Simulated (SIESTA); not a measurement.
The system is In2CuO4.

```
CELL_PARAMETERS angstrom
-1.97850 1.97850 6.04000
1.97850 -1.97850 6.04000
1.97850 1.97850 -6.04000
ATOMIC_POSITIONS crystal
In 0.64710 0.64710 0.00000
In 0.35290 0.35290 0.00000
Cu 0.00000 0.00000 0.00000
O 0.25000 0.75000 0.50000
O 0.75000 0.25000 0.50000
O 0.00000 0.50000 0.50000
O 0.50000 0.00000 0.50000
```

```yaml
Program: SIESTA 5.4.2
Task: single point
Functional: PBE
Potentials_or_basis: PseudoDojo 0.4 standard (PBE files)
Basis: DZP (energy shift 0.003 Ry; two zetas on semicore shells)
Grid_cutoff: 800 Ry
Energy_shift: 0.003 Ry
k_mesh: 9 × 9 × 9
Occupations: fermi-dirac, width 0.05 eV
Spin: no spin polarisation
```

On this cell: pressure -12.5 GPa; largest force 1.295 eV/Å; band gap on the k mesh none (metal or under the smearing width).

The same run follows on a disturbed copy (atoms moved at random, drawn with an rms of 0.05 Å):

```
In Cu O
1.0
    -1.97850    1.97850    6.04000
     1.97850   -1.97850    6.04000
     1.97850    1.97850   -6.04000
In Cu O
2 1 4
Direct
  0.65464 0.64288 0.00554
  0.34851 0.36048 0.99962
  0.99203 0.99383 0.99298
  0.25824 0.75310 0.50914
  0.74413 0.25769 0.49860
  0.00683 0.51182 0.51419
  0.50830 0.00691 0.50842
```

Task: What does the disturbed cell give?

Result: The energy (extrapolated to zero smearing) moves by +12.2 meV/atom; pressure -12.4 GPa; largest force 1.529 eV/Å; band gap on the k mesh none (metal or under the smearing width).

Forces on the atoms (eV/Å):
```
In   0.095 -0.125  1.426
In  -0.064  0.016 -1.528
Cu   0.547  0.450  0.099
O    0.079 -0.273  0.041
O   -0.145  0.283  0.039
O   -0.563  0.019 -0.042
O    0.053 -0.369 -0.036
```

Stress tensor (GPa, compression positive):
```
-11.67  -0.03  -0.37
 -0.03 -11.90   0.01
 -0.37   0.01 -13.77
```

Caveats: short orbitals over semicore shells can move pressures by several GPa; the basis of atomic orbitals isn't converged, which shifts pressures, moduli and gaps; an odd number of electrons without spin polarisation forces a metal; a magnetic or distorted state may lie lower; the run has no spin polarisation; semilocal functionals often make such compounds metallic where correlation or magnetic order opens a gap, which also shifts bond lengths.

Cost: of two timed runs behind this (PBE single point; inputs of 7 atoms), the shorter needed 6.5 min of wall time and the longer 6.9 min, on one thread of Arm Neoverse V2. Launch command of the longer: `siesta < In2CuO4.fdf > In2CuO4.out 2>&1`. The hosts were shared with other jobs, which can slow a run.
